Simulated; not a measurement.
# ScAl3: a frozen normal mode, part 2 of 2

The task, for ScAl3: freeze in mode 12 at growing amplitude.

DFT PBEsol, scalar-relativistic, plane waves, PAW. The steps go on from the part before.

**8. At x = 0.175 Å**

File input.yaml:

```yaml
crystal:
  lattice:
    - [-4.0712986161, 0.0, -4.0712986161]
    - [0.0, -4.0712986161, -4.0712986161]
    - [-4.0712986161, -4.0712986161, 0.0]
  atoms:
    - { symbol: Sc, position: [0.0, 0.0, -0.0193559227] }
    - { symbol: Sc, position: [0.5, 0.5, 0.4806440773] }
    - { symbol: Al, position: [-0.0239377524, 0.5239377524, 0.5187293553] }
    - { symbol: Al, position: [0.4760622476, 0.0239377524, 0.0187293553] }
    - { symbol: Al, position: [0.0239377524, 0.4760622476, 0.0187293553] }
    - { symbol: Al, position: [0.5239377524, -0.0239377524, 0.5187293553] }
    - { symbol: Al, position: [0.5, 0.5, -0.0052083972] }
    - { symbol: Al, position: [1.0, 1.0, 0.4947916028] }
basis:
  ecutwfc: 420
kpoints:
  mp_grid: { grid: [10, 10, 10] }
hamiltonian:
  xc: pbesol
scf:
  occupations: { method: gaussian, width: 0.15 }
output:
  forces: true
  stress: true
  eigenvalues: true
  write_density: true
  write_potential: true
  elf: true
  volumetric_format: npy
```

Command:

```sh
$ dft run input.yaml --threads 2 --pin off --max-ram 5120MiB --backend cpu --events-out ev --progress --plain --runs-dir out
```

The program printed, shortened:

```text
[...]
SCF converged after 6 iterations
Free energy (F): -7373.323780 eV
[...]
E sigma→0 (E₀):  -7373.308530 eV
Entropy (-TS):   -0.030500 eV (-3.813 meV/atom)
Fermi energy:    9.299796 eV
[...]
--- Forces (eV/Å), atoms counted from 1 ---
  atom   1  Sc    -0.73882225    -0.73882225     0.00000000
  atom   2  Sc    -0.73882225    -0.73882225     0.00000000
  atom   3  Al    -0.25086898     1.11064874    -0.00000000
  atom   4  Al    -0.25086898     1.11064874    -0.00000000
  atom   5  Al     1.11064874    -0.25086898     0.00000000
  atom   6  Al     1.11064874    -0.25086898    -0.00000000
  atom   7  Al    -0.12096052    -0.12096052     0.00000000
  atom   8  Al    -0.12096052    -0.12096052     0.00000000
[...]
--- Stress (GPa, compression-positive) ---
        1.762439      -1.661874       0.000000
       -1.661874       1.762439       0.000000
        0.000000       0.000000       1.263422
  P = ⅓ Tr σ = 1.5961 GPa (15.961 kbar)
--- Band table (eV; the first three rows and the last of 171) ---
  k-point 0: bands = ["-39.4388", "-39.4348", "-18.2720", "-18.2636", "-18.2630", "-18.2468", "-18.2386", "-18.2377", "-0.8208", "4.0445", "4.3482", "4.5209", "5.0217", "6.3539", "6.4345", "6.4922", "6.6756", "6.6933", "7.4061", "7.4432", "7.5170", "10.2673", "10.3467", "10.5718", [...]
[...]
```

It took 37 s on 2 threads of Arm Neoverse V2, shared host; peak memory 0.73 GiB.

Density in a lattice plane of the grid's cell (edges 5.76 and 5.76 Å, at 0.000 of the third edge), which holds Sc and Al.

Values in e/Å³, 12 rows by 12 columns:
```
6.04 5.20 0.96 0.17 0.18 0.20 0.13 0.13 0.21 0.18 0.22 1.86
0.96 1.63 0.62 0.19 0.18 0.20 0.21 0.19 0.20 0.19 0.17 0.24
0.20 0.23 0.21 0.18 0.20 0.22 0.21 0.19 0.18 0.18 0.20 0.20
0.22 0.20 0.17 0.18 0.22 0.20 0.21 0.21 0.18 0.19 0.21 0.21
0.11 0.21 0.20 0.19 0.21 0.11 0.09 0.18 0.23 0.22 0.20 0.10
0.06 0.11 0.21 0.19 0.20 0.13 0.07 0.08 0.22 0.24 0.23 0.10
0.09 0.10 0.20 0.19 0.18 0.19 0.13 0.10 0.20 0.24 0.23 0.20
0.20 0.20 0.23 0.22 0.18 0.19 0.21 0.20 0.21 0.20 0.19 0.20
0.17 0.20 0.23 0.24 0.23 0.21 0.21 0.20 0.18 0.17 0.17 0.16
0.30 0.17 0.19 0.24 0.23 0.18 0.21 0.22 0.18 0.17 0.34 0.57
3.42 0.68 0.17 0.20 0.20 0.08 0.09 0.20 0.20 0.19 0.93 3.82
7.43 4.00 0.38 0.17 0.21 0.10 0.07 0.11 0.22 0.18 0.68 5.34
```
Columns run along the first of these edges and rows up along the second, over one cell in 12 and 12 even steps from the bottom left corner. Atoms in the plane (fractional): Sc at (0.00, 0.98), Al at (0.48, 0.02), Al at (0.52, 0.52), Al at (0.00, 0.49).

ELF in the same plane.

Values, 12 rows by 12 columns:
```
0.50 0.64 0.47 0.15 0.53 0.53 0.14 0.13 0.59 0.51 0.13 0.60
0.46 0.64 0.34 0.15 0.50 0.67 0.64 0.54 0.63 0.64 0.42 0.14
0.25 0.13 0.12 0.27 0.60 0.71 0.69 0.59 0.57 0.64 0.67 0.54
0.62 0.54 0.42 0.52 0.61 0.49 0.57 0.64 0.58 0.61 0.63 0.57
0.04 0.56 0.68 0.64 0.59 0.05 0.03 0.31 0.66 0.66 0.46 0.05
0.22 0.09 0.62 0.64 0.63 0.14 0.18 0.03 0.56 0.73 0.64 0.07
0.02 0.04 0.46 0.61 0.57 0.53 0.13 0.03 0.41 0.72 0.71 0.43
0.45 0.44 0.65 0.66 0.58 0.60 0.64 0.54 0.53 0.59 0.56 0.55
0.33 0.56 0.71 0.73 0.67 0.64 0.69 0.67 0.54 0.32 0.18 0.19
0.14 0.20 0.56 0.72 0.59 0.31 0.57 0.71 0.50 0.15 0.17 0.31
0.72 0.35 0.20 0.58 0.40 0.03 0.07 0.49 0.59 0.15 0.48 0.72
0.05 0.70 0.19 0.31 0.51 0.03 0.18 0.05 0.59 0.27 0.35 0.61
```
Columns run along the first of these edges and rows up along the second, over one cell in 12 and 12 even steps from the bottom left corner. Atoms in the plane (fractional): Sc at (0.00, 0.98), Al at (0.48, 0.02), Al at (0.52, 0.52), Al at (0.00, 0.49).

Both are smooth fields of the valence electrons: close to the nuclei they are not physical.

The highest ELF values outside the cores: 0.78 on the Al–Al line, 1.3 Å from Al; 0.72 beside Al, off the lines to its neighbours, 1.1 Å from Al.

**9. At x = 0.125 Å**

File input.yaml:

```yaml
crystal:
  lattice:
    - [-4.0712986161, 0.0, -4.0712986161]
    - [0.0, -4.0712986161, -4.0712986161]
    - [-4.0712986161, -4.0712986161, 0.0]
  atoms:
    - { symbol: Sc, position: [0.0, 0.0, -0.013825659] }
    - { symbol: Sc, position: [0.5, 0.5, 0.486174341] }
    - { symbol: Al, position: [-0.0170983946, 0.5170983946, 0.5133781109] }
    - { symbol: Al, position: [0.4829016054, 0.0170983946, 0.0133781109] }
    - { symbol: Al, position: [0.0170983946, 0.4829016054, 0.0133781109] }
    - { symbol: Al, position: [0.5170983946, -0.0170983946, 0.5133781109] }
    - { symbol: Al, position: [0.5, 0.5, -0.0037202837] }
    - { symbol: Al, position: [1.0, 1.0, 0.4962797163] }
basis:
  ecutwfc: 420
kpoints:
  mp_grid: { grid: [10, 10, 10] }
hamiltonian:
  xc: pbesol
scf:
  occupations: { method: gaussian, width: 0.15 }
output:
  forces: true
  stress: true
  eigenvalues: true
```

Command:

```sh
$ dft run input.yaml --threads 2 --pin off --max-ram 5120MiB --backend cpu --events-out ev --progress --plain --runs-dir out
```

The program printed, shortened:

```text
[...]
SCF converged after 6 iterations
Free energy (F): -7373.573600 eV
[...]
E sigma→0 (E₀):  -7373.559146 eV
Entropy (-TS):   -0.028909 eV (-3.614 meV/atom)
Fermi energy:    9.311775 eV
[...]
--- Forces (eV/Å), atoms counted from 1 ---
  atom   1  Sc    -0.53876443    -0.53876443     0.00000000
  atom   2  Sc    -0.53876443    -0.53876443     0.00000000
  atom   3  Al    -0.13448553     0.76084383    -0.00000000
  atom   4  Al    -0.13448553     0.76084383    -0.00000000
  atom   5  Al     0.76084383    -0.13448553     0.00000000
  atom   6  Al     0.76084383    -0.13448553    -0.00000000
  atom   7  Al    -0.08759351    -0.08759351     0.00000000
  atom   8  Al    -0.08759351    -0.08759351     0.00000000
[...]
--- Stress (GPa, compression-positive) ---
        0.889566      -0.837625       0.000000
       -0.837625       0.889566       0.000000
       -0.000000      -0.000000       0.651016
  P = ⅓ Tr σ = 0.8100 GPa (8.100 kbar)
--- Band table (eV; the first three rows and the last of 171) ---
  k-point 0: bands = ["-39.4209", "-39.4168", "-18.2526", "-18.2483", "-18.2479", "-18.2272", "-18.2230", "-18.2225", "-0.7968", "4.2179", "4.4182", "4.5088", "4.9549", "6.3505", "6.3941", "6.4221", "6.6706", "6.6796", "7.4500", "7.4687", "7.5072", "10.2589", "10.4330", "10.5899", [...]
[...]
```

It took 28 s on 2 threads of Arm Neoverse V2, shared host; peak memory 0.73 GiB.

**10. Point x = 0.075 Å**

File input.yaml:

```yaml
crystal:
  lattice:
    - [-4.0712986161, 0.0, -4.0712986161]
    - [0.0, -4.0712986161, -4.0712986161]
    - [-4.0712986161, -4.0712986161, 0.0]
  atoms:
    - { symbol: Sc, position: [0.0, 0.0, -0.0082953954] }
    - { symbol: Sc, position: [0.5, 0.5, 0.4917046046] }
    - { symbol: Al, position: [-0.0102590368, 0.5102590368, 0.5080268665] }
    - { symbol: Al, position: [0.4897409632, 0.0102590368, 0.0080268665] }
    - { symbol: Al, position: [0.0102590368, 0.4897409632, 0.0080268665] }
    - { symbol: Al, position: [0.5102590368, -0.0102590368, 0.5080268665] }
    - { symbol: Al, position: [0.5, 0.5, -0.0022321702] }
    - { symbol: Al, position: [1.0, 1.0, 0.4977678298] }
basis:
  ecutwfc: 420
kpoints:
  mp_grid: { grid: [10, 10, 10] }
hamiltonian:
  xc: pbesol
scf:
  occupations: { method: gaussian, width: 0.15 }
output:
  forces: true
  stress: true
  eigenvalues: true
  write_density: true
  write_potential: true
  elf: true
  volumetric_format: npy
```

Command:

```sh
$ dft run input.yaml --threads 2 --pin off --max-ram 5120MiB --backend cpu --events-out ev --progress --plain --runs-dir out
```

The program printed, shortened:

```text
Warning: RAYON_NUM_THREADS=2 ignored (pool sized by the plan → 2); use --threads N
[...]
[... 4 set-up lines as earlier in the session ...]
[...]
Crystal: 8 atoms, lattice volume = 134.967 Å³
Basis set: ecut = 420 eV, 2685 PW (Γ), exchange–correlation on 80×80×80 points (8 copies of the dense FFT grid, shifted against one another)
Bands: 28, of which v1, the nominal top of the filled ones, is band 20 counted from 1 (19 counted from 0)
[... 2 set-up lines as earlier in the session ...]
k-points: 171 of 1000 (time reversal used)
[...]
SCF converged after 6 iterations
Free energy (F): -7373.735875 eV
[...]
E sigma→0 (E₀):  -7373.721902 eV
Entropy (-TS):   -0.027948 eV (-3.493 meV/atom)
Fermi energy:    9.319168 eV
[...]
--- Forces (eV/Å), atoms counted from 1 ---
  atom   1  Sc    -0.32774792    -0.32774792     0.00000000
  atom   2  Sc    -0.32774792    -0.32774792     0.00000000
  atom   3  Al    -0.06309858     0.44388027     0.00000000
  atom   4  Al    -0.06309858     0.44388027     0.00000000
  atom   5  Al     0.44388027    -0.06309858     0.00000000
  atom   6  Al     0.44388027    -0.06309858    -0.00000000
  atom   7  Al    -0.05303355    -0.05303355     0.00000000
  atom   8  Al    -0.05303355    -0.05303355     0.00000000
[...]
--- Stress (GPa, compression-positive) ---
        0.321493      -0.299030       0.000000
       -0.299030       0.321493       0.000000
        0.000000       0.000000       0.239495
  P = ⅓ Tr σ = 0.2942 GPa (2.942 kbar)
--- Band table (eV; the first three rows and the last of 171) ---
[... band rows left out ...]
[...]
```

It took 38 s on 2 threads of Arm Neoverse V2, shared host; peak memory 0.73 GiB.

Density in a lattice plane of the grid's cell (edges 5.76 and 5.76 Å, at 0.000 of the third edge), which holds Sc and Al.

Ten even steps from ' ' (0.06 e/Å³) to '@' (7.44 e/Å³):
```
@@@@##--..                                ..--##
++**++--..                                  ..--
..::::..                                        
                                                
                                                
                                                
                                                
                                                
                                                
                                                
                                                
                                                
                                                
                                                
                                                
                                                
                                          ......
--..                                    ..::==++
%%**::                                  ..--##%%
@@@@**::                                  ::**@@
```
Columns run along the first of these edges and rows up along the second, over one cell in 24 and 20 even steps from the bottom left corner. Atoms in the plane (fractional): Sc at (0.00, 0.99), Al at (0.49, 0.01), Al at (0.51, 0.51), Al at (0.00, 0.50).

ELF in the same plane.

Ten even steps from '0' (0.00) to '9' (0.74):
```
348951257731100378521597
999962147885211478752259
788741146899755689875224
123321247899988889988632
321112367999988888999875
765444678899998778899988
788777887655688877888656
147998887310136888886311
103899997301102689986201
321489998501320389998412
110268888730110169999730
101368887875211268999973
545688877788765578887887
778899988888998877655556
467899998889999875422222
124689998878999864211221
521368997534689864113677
983136886200148974126999
688413676102103785216985
049831467301220477314982
```
Columns run along the first of these edges and rows up along the second, over one cell in 24 and 20 even steps from the bottom left corner. Atoms in the plane (fractional): Sc at (0.00, 0.99), Al at (0.49, 0.01), Al at (0.51, 0.51), Al at (0.00, 0.50).

Both are smooth fields of the valence electrons: close to the nuclei they are not physical.

Outside the cores ELF peaks at 0.74 on the Al–Al line, 1.3 Å from Al.

**11. At x = 0.025 Å**

File input.yaml:

```yaml
crystal:
  lattice:
    - [-4.0712986161, 0.0, -4.0712986161]
    - [0.0, -4.0712986161, -4.0712986161]
    - [-4.0712986161, -4.0712986161, 0.0]
  atoms:
    - { symbol: Sc, position: [0.0, 0.0, -0.0027651318] }
    - { symbol: Sc, position: [0.5, 0.5, 0.4972348682] }
    - { symbol: Al, position: [-0.0034196789, 0.5034196789, 0.5026756222] }
    - { symbol: Al, position: [0.4965803211, 0.0034196789, 0.0026756222] }
    - { symbol: Al, position: [0.0034196789, 0.4965803211, 0.0026756222] }
    - { symbol: Al, position: [0.5034196789, -0.0034196789, 0.5026756222] }
    - { symbol: Al, position: [0.5, 0.5, -0.0007440567] }
    - { symbol: Al, position: [1.0, 1.0, 0.4992559433] }
basis:
  ecutwfc: 420
kpoints:
  mp_grid: { grid: [10, 10, 10] }
hamiltonian:
  xc: pbesol
scf:
  occupations: { method: gaussian, width: 0.15 }
output:
  forces: true
  stress: true
  eigenvalues: true
```

Command:

```sh
$ dft run input.yaml --threads 2 --pin off --max-ram 5120MiB --backend cpu --events-out ev --progress --plain --runs-dir out
```

The program printed, shortened:

```text
Warning: RAYON_NUM_THREADS=2 ignored (pool sized by the plan → 2); use --threads N
[...]
[... 4 set-up lines as earlier in the session ...]
[...]
Crystal: 8 atoms, lattice volume = 134.967 Å³
Basis set: ecut = 420 eV, 2685 PW (Γ), exchange–correlation on 80×80×80 points (8 copies of the dense FFT grid, shifted against one another)
Bands: 28, of which v1, the nominal top of the filled ones, is band 20 counted from 1 (19 counted from 0)
[... 2 set-up lines as earlier in the session ...]
k-points: 171 of 1000 (time reversal used)
[...]
SCF converged after 6 iterations
Free energy (F): -7373.815765 eV
[...]
E sigma→0 (E₀):  -7373.802018 eV
Entropy (-TS):   -0.027495 eV (-3.437 meV/atom)
Fermi energy:    9.322625 eV
[...]
--- Forces (eV/Å), atoms counted from 1 ---
  atom   1  Sc    -0.11000346    -0.11000346     0.00000000
  atom   2  Sc    -0.11000346    -0.11000346     0.00000000
  atom   3  Al    -0.01812909     0.14589101    -0.00000000
  atom   4  Al    -0.01812909     0.14589101    -0.00000000
  atom   5  Al     0.14589101    -0.01812909    -0.00000000
  atom   6  Al     0.14589101    -0.01812909    -0.00000000
  atom   7  Al    -0.01775747    -0.01775747     0.00000000
  atom   8  Al    -0.01775747    -0.01775747     0.00000000
[...]
--- Stress (GPa, compression-positive) ---
        0.041633      -0.033085       0.000000
       -0.033085       0.041633       0.000000
       -0.000000       0.000000       0.032735
  P = ⅓ Tr σ = 0.0387 GPa (0.387 kbar)
--- Band table (eV; the first three rows and the last of 171) ---
[... band rows left out ...]
[...]
```

It took 28 s on 2 threads of Arm Neoverse V2, shared host; peak memory 0.73 GiB.

**12. All points together**

The scan, with free energies counted from the undisturbed cell:

| x (Å) | ΔE (meV/cell) | force along the mode (eV/Å) | pressure (GPa) |
| --- | --- | --- | --- |
| -0.200 | 662.1 | 6.901 | 2.1 |
| -0.100 | 160.4 | 3.241 | 0.5 |
| 0.000 | 0.0 | 0.000 | 0.0 |
| 0.025 | 9.9 | -0.795 | 0.0 |
| 0.050 | 39.8 | -1.596 | 0.1 |
| 0.075 | 89.8 | -2.409 | 0.3 |
| 0.125 | 252.1 | -4.099 | 0.8 |
| 0.150 | 365.6 | -4.990 | 1.2 |
| 0.175 | 501.9 | -5.921 | 1.6 |

Not run, since symmetry makes them alike: 0.200 repeats -0.200, -0.150 repeats 0.150, 0.100 repeats -0.100, -0.050 repeats 0.050. Energy, pressure and gap are the same there.

**13. Outcome**

This closing draws on all 2 parts.

| quantity | value |
| --- | --- |
| harmonic wavenumber of the mode | 243 cm⁻¹ |
| the same from the force at an amplitude of 0.025 Å | 243 cm⁻¹ |

**Reading.** The force at the smallest amplitude gives 243 cm⁻¹ against 243 cm⁻¹ from the phonon run, so the curve is close to a parabola there. No sampled point lies below the undisturbed cell.
